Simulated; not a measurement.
A first try at a formation energy from the elements of NbVH4 and its elements, using the program's Python interface.

The script, `nbvh4.py`:
```python
from collections import Counter

import dft as az
from ase import Atoms
import numpy as np

SETTINGS = {
    "k_spacing": 0.33,
    "occupations": "cold",
    "width_ev": 0.02,
}

POLARISED = {"NbVH4", "V"}

GASES = {"H2"}


def solve(name, crystal):
    calc = (
        crystal.calculation()
        .functional(az.Functional.R2SCAN)
        .basis(48 * az.Ry)
        .kpoints(spacing=SETTINGS["k_spacing"])
        .occupations(SETTINGS["occupations"], width=SETTINGS["width_ev"])
        .stress()
    )
    if name in POLARISED:
        calc = calc.spin("collinear")
    if name in {"Nb", "V", "H2"}:
        calc = calc.functional("lda")
    if name in GASES:
        return calc.kpoints(1, 1, 1).relax(force_tolerance=0.03, max_steps=30).run()
    calc = calc.relax(force_tolerance=0.03, max_steps=30, cell=True)
    return calc.run()


def counts(outcome):
    return Counter(site.symbol for site in outcome.lattice.sites)

def formation_energy(outcome, mu):
    n = counts(outcome)
    return (outcome.report["energy_sigma0_ev"] - sum(k * mu[element] for element, k in n.items())) / sum(n.values())


def volume_per_atom(outcome):
    return abs(np.linalg.det(outcome.lattice.cell_ang)) / len(outcome.lattice.sites)

phases = {}
nbvh4 = (
    az.Lattice.from_parameters(3.11827, 3.11827, 4.40987, alpha=90, beta=90, gamma=90)
    .space_group(123, hermann_mauguin="P4/mmm")
    .atom("Nb", (0.0, 0.0, 0.0))
    .atom("V", (0.5, 0.5, 0.5))
    .atom("H", (0.5, 0.0, 0.72658))
    .moments(V=1.5)
)
phases["NbVH4"] = nbvh4
nb = (
    az.Lattice.of((-1.66395, 1.66395, 1.66395), (1.66395, -1.66395, 1.66395), (1.66395, 1.66395, -1.66395))
    .atom("Nb", (0.0, 0.0, 0.0))
)
phases["Nb"] = nb
atoms = Atoms(
    ["V"],
    scaled_positions=[
        (0.0, 0.0, 0.0),
    ],
    cell=[
        (-1.51435, 1.51435, 1.51435),
        (1.51435, -1.51435, 1.51435),
        (1.51435, 1.51435, -1.51435),
    ],
    pbc=True,
)
atoms.set_initial_magnetic_moments([1.5])
v = az.Crystal.from_ase(atoms)
phases["V"] = v
atoms = Atoms(
    ["H", "H"],
    scaled_positions=[
        (0.5, 0.5, 0.4625),
        (0.5, 0.5, 0.5375),
    ],
    cell=[
        (9.0, 0.0, 0.0),
        (0.0, 9.5, 0.0),
        (0.0, 0.0, 10.0),
    ],
    pbc=True,
)
h2 = az.Crystal.from_ase(atoms)
phases["H2"] = h2

done = {name: solve(name, crystal) for name, crystal in phases.items()}

references = {"Nb": "Nb", "V": "V", "H": "H2"}
mu = {element: done[name].report["energy_sigma0_ev"] / len(done[name].lattice.sites) for element, name in references.items()}

target = done["NbVH4"]
heat = formation_energy(target, mu)
rows = [(name, len(o.lattice.sites), volume_per_atom(o), formation_energy(o, mu)) for name, o in done.items()]
print("     phase       atoms  V (A^3/atom)  E_form (eV/atom)")
for row in rows:
    print(f"{str(row[0]):>10}  {row[1]:10d}  {row[2]:12.3f}  {row[3]:16.4f}")
```

```console
$ python nbvh4.py
RunWarning: the starting moments were not kept: the SCF closed with an absolute magnetisation of 1.6e-2 μB, where they sum to 1.5 μB in size (1 site). That is at most 0.1 of that sum. The system's moment may be that small; this SCF shows only that its start [...]
DeckWarning: output.stress: scf.convergence.dr2_threshold = 1e-7 eV (the SCF's general default) is looser than the 2e-10 eV advised for a printed stress (1e-10 eV for each atom of the cell: 2). What an SCF threshold leaves in a stress goes as its square root, [...]
     phase       atoms  V (A^3/atom)  E_form (eV/atom)
     NbVH4           6         7.117          -30.1790
        Nb           1        17.047            0.0000
         V           1        12.427            0.0000
        H2           2       427.500            0.0000
```
(Warnings from the package without file and line, shortened, repeats left out.)

No error stopped it. What is wrong with the input all the same?

The fault: the reference phases are run under another functional than the compound. The correction:

```diff
--- before
+++ after
@@ -28,4 +28,2 @@
         calc = calc.spin("collinear")
-    if name in {"Nb", "V", "H2"}:
-        calc = calc.functional("lda")
     if name in GASES:
```

After the fix:

```console
$ python nbvh4.py
DeckWarning: output.stress: scf.convergence.dr2_threshold = 1e-7 eV (the SCF's general default) is looser than the 2e-10 eV advised for a printed stress (1e-10 eV for each atom of the cell: 2). What an SCF threshold leaves in a stress goes as its square root, and in the free energy as the threshold itself, and one [...]
     phase       atoms  V (A^3/atom)  E_form (eV/atom)
     NbVH4           6         7.117           -0.2628
        Nb           1        18.048            0.0000
         V           1        13.310            0.0000
        H2           2       427.500            0.0000
```
(Warnings from the package without file and line, shortened.)

What to keep in mind:
- Other magnetic orders than the one started from may lie lower.
- For the metals among these phases the mesh is modest: differences between phases can be off by up to 40 meV an atom.
- r2SCAN tends to overestimate the moments of itinerant magnets.
- The cells come from databases of deposited and of computed structures, and not all need be stable phases.
- The compound is the structure given, not necessarily its lowest; energies are at zero temperature, with no correction for gases. Magnetic phases start from parallel moments and may not end in their lowest magnetic state. A semilocal functional's error on such energies is often 0.05 to 0.1 eV an atom, and 0.1 to 0.3 eV against gases such as O2 or F2.
- The whole script took 2 min on 1 thread of Arm Neoverse V2, with other jobs on the host, peak memory 0.89 GiB.

(Lines on the test bed's own set-up are left out of the output.)
